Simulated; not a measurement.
# Pt3Pb: response to strain, part 2 of 2

Pt3Pb is deformed so: equal xx and yy strain of +2 %. What stress and forces result, by LAPW, PAW and all-electron datasets made for the crystal?

DFT LDA; a database cell (COD). «Crystal datasets» are all-electron PAW datasets made for this crystal. Earlier steps stand in the parts before.

## Step 5: Datasets made for this crystal

The input, input.yaml:

```yaml
crystal:
  lattice:
    - [4.13916, 0.0, 0.0]
    - [0.0, 4.13916, 0.0]
    - [0.0, 0.0, 4.058]
  atoms:
    - { symbol: Pt, position: [0.0, 0.5, 0.5] }
    - { symbol: Pt, position: [0.5, 0.0, 0.5] }
    - { symbol: Pt, position: [0.5, 0.5, 0.0] }
    - { symbol: Pb, position: [0.0, 0.0, 0.0] }
kpoints:
  mp_grid: { grid: [9, 9, 9] }
scf:
  occupations: { method: fermi_dirac, width: 0.03 }
hamiltonian:
  xc: lda
  pseudopotentials: { kind: all_electron, datasets: crystal }
output:
  forces: true
  stress: true
  eigenvalues: true
  efg: { contact_densities: true }
```

On the command line:

```sh
> dft run input.yaml --threads 1 --pin off --max-ram 4096MiB --backend cpu --events-out ev --progress --plain --runs-dir out
```

Output:

```text
hamiltonian.pseudopotentials.datasets: crystal makes datasets for this crystal and solves the spheres of its atoms anew in each pass: cutoff 280.0 eV, the density's 1120.0 eV; for an error of 0.50 meV an atom under PBE, 2.0 meV for the cell; an energy difference from a run of another recipe may be off by several times the error for the cell, under r2SCAN by more, where some 0.1 meV an atom stays at smaller errors; Pt in spheres of 1.376 Å, 10 of its electrons in bands, 8 on its site; Pb in spheres of 1.376 Å, 14 of its electrons in bands, 8 on its site; only band paths and densities of states list, in semicore columns, the levels of the semicore shells that are solved separately: 5s of Pt, 5p of Pt, 5s of Pb, 5p of Pb
band count auto-derived: 28 (N_el = 44.0; filled up to band 22; 27 by the electrons, moments and atoms)
Pt, Pb: output.efg is read without spin–orbit coupling, which moves field gradients at and beside such atoms by some per cent and up to a factor of two; PAW files take it under magnetization.noncollinear and magnetization.spin_orbit
Engine: dft
Pseudopotentials: kind: all_electron
Pseudopotential: Pt, paw, valence charge 18, recommended cutoff 280 eV (normal), Koelling and Harmon's equation, gaussian nucleus
Pseudopotential: Pb, paw, valence charge 22, recommended cutoff 280 eV (normal), Koelling and Harmon's equation, gaussian nucleus
Functional definition: SPW92
  exchange = slater_x
  correlation = pw_c
Crystal: 4 atoms, lattice volume = 69.524 Å³
Basis set: ecut = 280 eV, 739 PW (Γ)
Bands: 28, of which v1, the nominal top of the filled ones, is band 22 counted from 1 (21 counted from 0)
Symmetry: 16 space group operations
Space group: P4/mmm (ITA 123), of the structure as read, at distance tolerance 4.1e-5 Å
k-points: 75 of 729
Non-local potential: Pt, projectors of the file, l = 0: 1, l = 1: 1, l = 2: 2
Non-local potential: Pb, projectors of the file, l = 0: 1, l = 1: 1, l = 2: 2
PAW form: soft (Blöchl's): semilocal exchange-correlation on the pseudo side does not see the compensation charge
PAW one-centre angular grid: Pt, 590 points (default); XC on its mesh's 1817 points in the sphere
PAW one-centre angular grid: Pb, 590 points (default); XC on its mesh's 1809 points in the sphere
Initial density: superposition of atomic densities (neutral atoms: chi_scale 0, normalization atom)
Initial wavefunctions: pseudopotential atomic-orbital guess
Functional: x = slater, c = lda
iter 1 solved again at ethr=9.23e-3 eV; its pass at ethr=1.00e-1 eV (dr2=4.06e0 eV) is discarded
SCF iter   1: F=—  HF=-2069802.591017 eV  |F-HF|=—  |Δ(HF+E_count)|=         —  Δρ=7.82e-2  dr2=4.35e0  ethr=9.23e-3  ⟨swp⟩=2.9  Hψ=10666  notcnv=0
preconditioner: auto → Kerker (q_TF=auto, 2.528 Å⁻¹)  [metal: Δε(μ)=0.003 eV  Ē_g=10.283 eV  σ=0.030 eV  W_gap=0.03  n_scr=18 (ndim 8)  ℏωp=29.5 eV  f_vac=0.000  D(μ)=2.02/eV (n_scr^D=18)]
SCF iter   2: F=—  HF=-2069801.774709 eV  |F-HF|=—  |Δ(HF+E_count)|=   8.16e-1  Δρ=3.95e-2  dr2=1.13e0  ethr=9.23e-3  ⟨swp⟩=2.0  Hψ=4202  notcnv=0
SCF iter   3: F=—  HF=-2069801.354847 eV  |F-HF|=—  |Δ(HF+E_count)|=   4.20e-1  Δρ=1.17e-2  dr2=1.17e-1  ethr=2.57e-3  ⟨swp⟩=3.0  Hψ=5352  notcnv=0
iter 4 solved again at ethr=2.23e-5 eV; its pass at ethr=2.66e-4 eV (dr2=9.79e-3 eV) is discarded
SCF iter   4: F=—  HF=-2069801.403137 eV  |F-HF|=—  |Δ(HF+E_count)|=   4.83e-2  Δρ=2.61e-3  dr2=9.94e-3  ethr=2.23e-5  ⟨swp⟩=2.0  Hψ=9283  notcnv=0  defer=1
SCF iter   5: F=—  HF=-2069801.400330 eV  |F-HF|=—  |Δ(HF+E_count)|=   2.81e-3  Δρ=1.05e-3  dr2=1.76e-3  ethr=2.23e-5  ⟨swp⟩=2.1  Hψ=3898  notcnv=0  defer=1
SCF iter   6: F=—  HF=-2069801.399709 eV  |F-HF|=—  |Δ(HF+E_count)|=   6.21e-4  Δρ=3.50e-4  dr2=2.18e-4  ethr=4.00e-6  ⟨swp⟩=3.0  Hψ=4647  notcnv=0  defer=1
SCF iter   7: F=—  HF=-2069801.399646 eV  |F-HF|=—  |Δ(HF+E_count)|=   6.36e-5  Δρ=1.15e-4  dr2=1.30e-5  ethr=4.96e-7  ⟨swp⟩=3.0  Hψ=4421  notcnv=0  defer=1
SCF iter   8: F=—  HF=-2069801.399642 eV  |F-HF|=—  |Δ(HF+E_count)|=   3.79e-6  Δρ=3.85e-5  dr2=2.35e-6  ethr=2.96e-8  ⟨swp⟩=3.0  Hψ=4224  notcnv=0
SCF iter   9: F=—  HF=-2069801.399641 eV  |F-HF|=—  |Δ(HF+E_count)|=   1.04e-6  Δρ=1.08e-5  dr2=1.13e-7  ethr=5.33e-9  ⟨swp⟩=3.0  Hψ=4532  notcnv=0
SCF iter  10: F=-2069801.399641 eV  HF=-2069801.399641 eV  |F-HF|=5.59e-9  |Δ(HF+E_count)|=   1.40e-9  Δρ=3.63e-6  dr2=1.25e-8  ethr=2.57e-10  ⟨swp⟩=3.0  Hψ=4266  notcnv=0
SCF 1 converged in 10 iterations: F = -2069801.399658 eV  dr2 = 1.25e-8
  Residual-converged pass: ⟨swp⟩=3.0  Hψ=4002  notcnv=0  max |occ|·‖R‖ = 6.6e-6 eV (tolerance 6.7e-6 eV)  dr2=1.25e-8  dr2_onsite=5.78e-9  max |Δocc| = 5.5e-11
SCF converged after 10 iterations
Free energy (F): -2069801.399658 eV
Harris-Foulkes:  -2069801.399658 eV  (|F-HF|=5.59e-9)
Internal energy: -2069801.396901 eV  (E = F + TS)
E sigma→0 (E₀):  -2069801.398279 eV
Entropy (-TS):   -0.002758 eV (-0.689 meV/atom)
Past the cutoff: the bands carry plane waves up to 1.75 times it, of which those up to 1.5 times it add -0.000383 eV an atom, each by itself; the spheres take 0.000358 eV an atom off the energy for waves past 1.75 times it
By the cutoff:   a pressure is off by up to 0.009 GPa (1.2 times the spheres' own share and the shells' term, over an atom's volume, and 0.004 GPa: a bound that held against runs at twice the plane waves)
Past the cutoffs: a stress includes 0.0044 GPa for waves and charges beyond them, in addition to the slope of what the spheres take
In the spheres:  the bands' charges fall short by 9.8e-7 e at most (sound up to 1e-3), those of shells solved beside the bands by 4.7e-7 e (sound up to 5e-4)
Fermi energy:    25.418912 eV
--- Per-component energies (eV) ---
  The terms above E_closure are by the made datasets' own strengths, without shells solved beside the bands.
--- Forces (eV/Å), atoms counted from 1 ---
  atom   1  Pt     0.00000000    -0.00000000     0.00000000
  atom   2  Pt     0.00000000     0.00000000     0.00000000
  atom   3  Pt     0.00000000     0.00000000     0.00000000
  atom   4  Pb    -0.00000000     0.00000000     0.00000000
  max |Σ_I F_I| component: 4.18e-29 eV/Å
--- Stress (GPa, compression-positive) ---
      -10.491473       0.000000       0.000000
        0.000000     -10.491473       0.000000
        0.000000       0.000000      -9.190023
  P = ⅓ Tr σ = -10.0577 GPa (-100.577 kbar)
  It holds what live shells' own plane waves past their cutoff add
--- PAW observables at the nuclei: V_zz in 10²¹ V/m², potentials from the cell's mean, atoms counted from 1 ---
  atom   1  Pt V_zz =   -14.599376   η = 0.0982   by run symmetry: allowed
            electrostatic potential = -16119.993837 V   contact ρ = 12031101.204945 e/Å³
  atom   2  Pt V_zz =   -14.599376   η = 0.0982   by run symmetry: allowed
            electrostatic potential = -16119.993836 V   contact ρ = 12031101.204928 e/Å³
  atom   3  Pt V_zz =   -14.989317   η = 0.0000   by run symmetry: allowed
            electrostatic potential = -16120.017262 V   contact ρ = 12031099.198455 e/Å³
  atom   4  Pb V_zz =    -1.302820   η = 0.0000   by run symmetry: allowed
            electrostatic potential = -17485.129688 V   contact ρ = 16456783.279761 e/Å³
--- Band table (eV; the first three rows and the last of 75) ---
  k-point 0: bands = ["8.2680", "8.2740", "8.3139", "8.3139", "8.3269", "13.3520", "18.8861", "20.4554", "20.4554", "20.4642", "20.4673", "20.5266", "23.1715", "23.1715", "23.2500", "24.2369", "24.3893", "24.4335", "24.4335", "24.7280", "25.0273", "25.4013", "25.5442", "25.5442", "26.6500", "31.0217"]
  k-point 1: bands = ["8.2789", "8.2811", "8.3178", "8.3178", "8.3280", "13.4792", "18.9659", "20.4006", "20.4869", "20.4869", "20.4913", "20.5709", "22.8450", "22.8450", "23.1966", "23.7979", "24.2286", "24.3859", "24.4544", "24.4544", "24.9140", "25.4017", "25.8687", "25.8687", "27.1968", "30.9592"]
  k-point 2: bands = ["8.2915", "8.3143", "8.3278", "8.3278", "8.3307", "13.8490", "19.0845", "20.0034", "20.5559", "20.5572", "20.5572", "20.8798", "22.3835", "22.3835", "22.8558", "23.0587", "24.0785", "24.1237", "24.1237", "24.1808", "24.6053", "25.4028", "26.8164", "26.8164", "27.1843", "30.7950"]
  k-point 74: bands = ["8.2728", "8.2730", "8.2892", "8.4089", "8.4200", "15.4048", "19.6380", "19.8308", "19.8427", "21.7629", "21.8140", "21.9237", "21.9557", "22.1875", "22.2038", "23.2896", "23.2964", "23.3228", "23.6913", "23.7710", "24.6854", "25.0927", "25.1427", "25.2026", "25.5570", "28.7132"]
```

Run time: 32 s. Hardware: 1 thread of Arm Neoverse V1, shared host; peak memory 0.83 GiB.

Result: pressure -10.06 GPa; no gap; Vzz Pt1 -14.60 (η = 0.10), Pt3 -14.99 (η = 0.00), Pb4 -1.30 (η = 0.00) (10²¹ V/m²).

## Step 6: Side by side

Stress (GPa, compression positive):

| method | xx | yy | zz | yz | xz | xy |
| --- | --- | --- | --- | --- | --- | --- |
| LAPW | -10.49 | -10.49 | -9.19 | 0.00 | 0.00 | 0.00 |
| PAW | -10.50 | -10.50 | -9.20 | 0.00 | 0.00 | 0.00 |
| crystal datasets | -10.49 | -10.49 | -9.19 | 0.00 | 0.00 | 0.00 |

| method | pressure (GPa) | Vzz Pt1 (10²¹ V/m²) | Vzz Pt3 (10²¹ V/m²) | Vzz Pb4 (10²¹ V/m²) | SCF cycles, all passes |
| --- | --- | --- | --- | --- | --- |
| LAPW | -10.06 | – | – | – | 10 |
| PAW | -10.07 | -14.23 | -14.61 | -1.34 | 6 |
| crystal datasets | -10.06 | -14.60 | -14.99 | -1.30 | 10 |

## Step 7: Results

This closing draws on all 2 parts.

| quantity | value |
| --- | --- |
| pressure | LAPW -10.06, PAW -10.07, crystal datasets -10.06 GPa |
| largest shear or deviatoric stress (LAPW) | 0.87 GPa |

What this shows: The largest part of the stress beyond the pressure is 0.87 GPa in size, in the zz component; the atoms are carried along and not relaxed. No run of the undeformed cell stands beside it, so the pressure holds what the given cell had before the change. PAW: stress within 0.01 GPa of LAPW. Crystal datasets: stress within 0.01 GPa of LAPW. Spin-orbit coupling is left out, though the cell holds Pb; in elements this heavy it can shift bands and gaps by tenths of an eV.
